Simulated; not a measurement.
Geometry optimisation, DFT PBE, scalar-relativistic, plane waves, PAW.

Input:

```yaml
crystal:
  lattice:
    - [7.501413, 0.0, 0.0]
    - [0.0, 5.3043, 0.0]
    - [0.0, 0.0, 17.62606]
  atoms:
    - { symbol: Ca, position: [0.0, 0.0, 0.0567342] }
    - { symbol: F, position: [0.25, 0.25, 0.0567342] }
    - { symbol: F, position: [1.0, 0.25, 0.1631308] }
    - { symbol: Ca, position: [0.75, 0.5, 0.1631308] }
    - { symbol: F, position: [1.0, 0.75, 0.1631308] }
    - { symbol: F, position: [0.25, 0.75, 0.0567342] }
    - { symbol: Ca, position: [0.25, 0.5, 0.1631308] }
    - { symbol: F, position: [0.5, 0.75, 0.1631308] }
    - { symbol: F, position: [0.75, 0.75, 0.0567342] }
    - { symbol: Ca, position: [0.5, 0.0, 0.0567342] }
    - { symbol: F, position: [0.75, 0.25, 0.0567342] }
    - { symbol: F, position: [0.5, 0.25, 0.1631308] }
    - { symbol: Ca, position: [0.5, 0.0, 0.2695274] }
    - { symbol: F, position: [0.75, 0.25, 0.2695274] }
    - { symbol: F, position: [0.5, 0.25, 0.375924] }
    - { symbol: Ca, position: [0.25, 0.5, 0.375924] }
    - { symbol: F, position: [0.5, 0.75, 0.375924] }
    - { symbol: F, position: [0.75, 0.75, 0.2695274] }
    - { symbol: Ca, position: [0.75, 0.5, 0.375924] }
    - { symbol: F, position: [0.0, 0.75, 0.375924] }
    - { symbol: F, position: [0.25, 0.75, 0.2695274] }
    - { symbol: Ca, position: [0.0, 0.0, 0.2695274] }
    - { symbol: F, position: [0.25, 0.25, 0.2695274] }
    - { symbol: F, position: [0.0, 0.25, 0.375924] }
    - { symbol: Si, position: [0.8888002, 0.630108, 0.526837] }
    - { symbol: H, position: [1.0301014, 0.7393479, 0.5782381] }
    - { symbol: H, position: [0.7474991, 0.5208681, 0.5782381] }
basis:
  ecutwfc: 420.0
kpoints:
  mp_grid: { grid: [2, 2, 1] }
hamiltonian:
  xc: pbe
  pseudopotentials: { kind: paw, paw: { folder: soft_1 } }
scf:
  occupations: { method: fermi_dirac, width: 0.02 }
  lower_state_search: "off"
relax:
  f_tol: 0.03
  max_steps: 60
  adjacent_minimum: "off"
  constraints: [{ sites: [0, 1, 5, 8, 9, 10] }]
output:
  write_density: true
  write_potential: true
  elf: true
  volumetric_format: npy
```

Run as:

```bash
$ dft run input.yaml --threads 2 --pin off --max-ram 5120MiB --backend cpu --events-out ev --progress --plain --runs-dir out
```

**Question.** Where does it end, and by what steps?

**Answer.** The run converged. Limits of this set-up: coarse k mesh, thin slab, slab without dipole correction, no dispersion correction for a molecule that may bind weakly. After 37 steps the energy has fallen by 2.464 eV; H27 moved furthest, 3.21 Å. Parted: Ca19–F20 (2.30 → 3.92 Å), F20–Ca22 (2.30 → 4.68 Å). Joined: F20–Si25 (2.86 → 1.76 Å).

| step | energy less start (eV) | largest force component (eV/Å) | accepted |
| --- | --- | --- | --- |
| 0 | 0.0000 | 1.115 | yes |
| 2 | -0.7410 | 0.346 | yes |
| 4 | -1.0025 | 0.256 | yes |
| 6 | -1.0971 | 0.124 | yes |
| 8 | -1.1194 | 0.054 | yes |
| 10 | -1.1441 | 0.249 | yes |
| 12 | -1.1865 | 0.286 | yes |
| 14 | -1.2619 | 0.240 | yes |
| 16 | -1.4324 | 0.353 | yes |
| 18 | -1.7581 | 0.683 | yes |
| 20 | -2.1109 | 0.410 | yes |
| 22 | -2.2320 | 0.209 | yes |
| 24 | -2.2947 | 0.354 | yes |
| 26 | -2.3277 | 0.382 | yes |
| 28 | -2.3692 | 0.168 | yes |
| 30 | -2.4034 | 0.355 | yes |
| 32 | -2.4359 | 0.385 | yes |
| 34 | -2.4569 | 0.114 | yes |
| 36 | -2.4632 | 0.053 | yes |
| 37 | -2.4645 | 0.029 | yes |

```xyz
27
Lattice="7.5014 0.0000 0.0000 0.0000 5.3043 0.0000 0.0000 0.0000 17.6261" Properties=species:S:1:pos:R:3
Ca 0.000 0.000 1.000
F 1.875 1.326 1.000
F 7.499 1.328 2.950
Ca 5.608 2.642 2.915
F 7.511 4.028 2.949
F 1.875 3.978 1.000
Ca 1.892 2.633 2.908
F 3.739 3.990 3.108
F 5.626 3.978 1.000
Ca 3.751 0.000 1.000
F 5.626 1.326 1.000
F 3.753 1.284 2.881
Ca 3.750 -0.136 5.139
F 5.523 1.293 4.904
F 3.751 1.129 7.098
Ca 1.970 2.454 6.994
F 3.758 3.761 6.904
F 5.818 3.902 5.145
Ca 5.554 2.467 6.969
F 1.294 3.453 8.932
F 1.658 3.916 5.221
Ca -0.004 0.091 4.878
F 1.983 1.305 4.903
F 0.017 1.339 6.795
Si 7.116 3.901 9.203
H 6.977 3.412 10.637
H 7.329 5.377 9.495
```

Run time: 6.5 min on 2 threads of Arm Neoverse V1, on a shared host, peak memory 1.3 GiB.
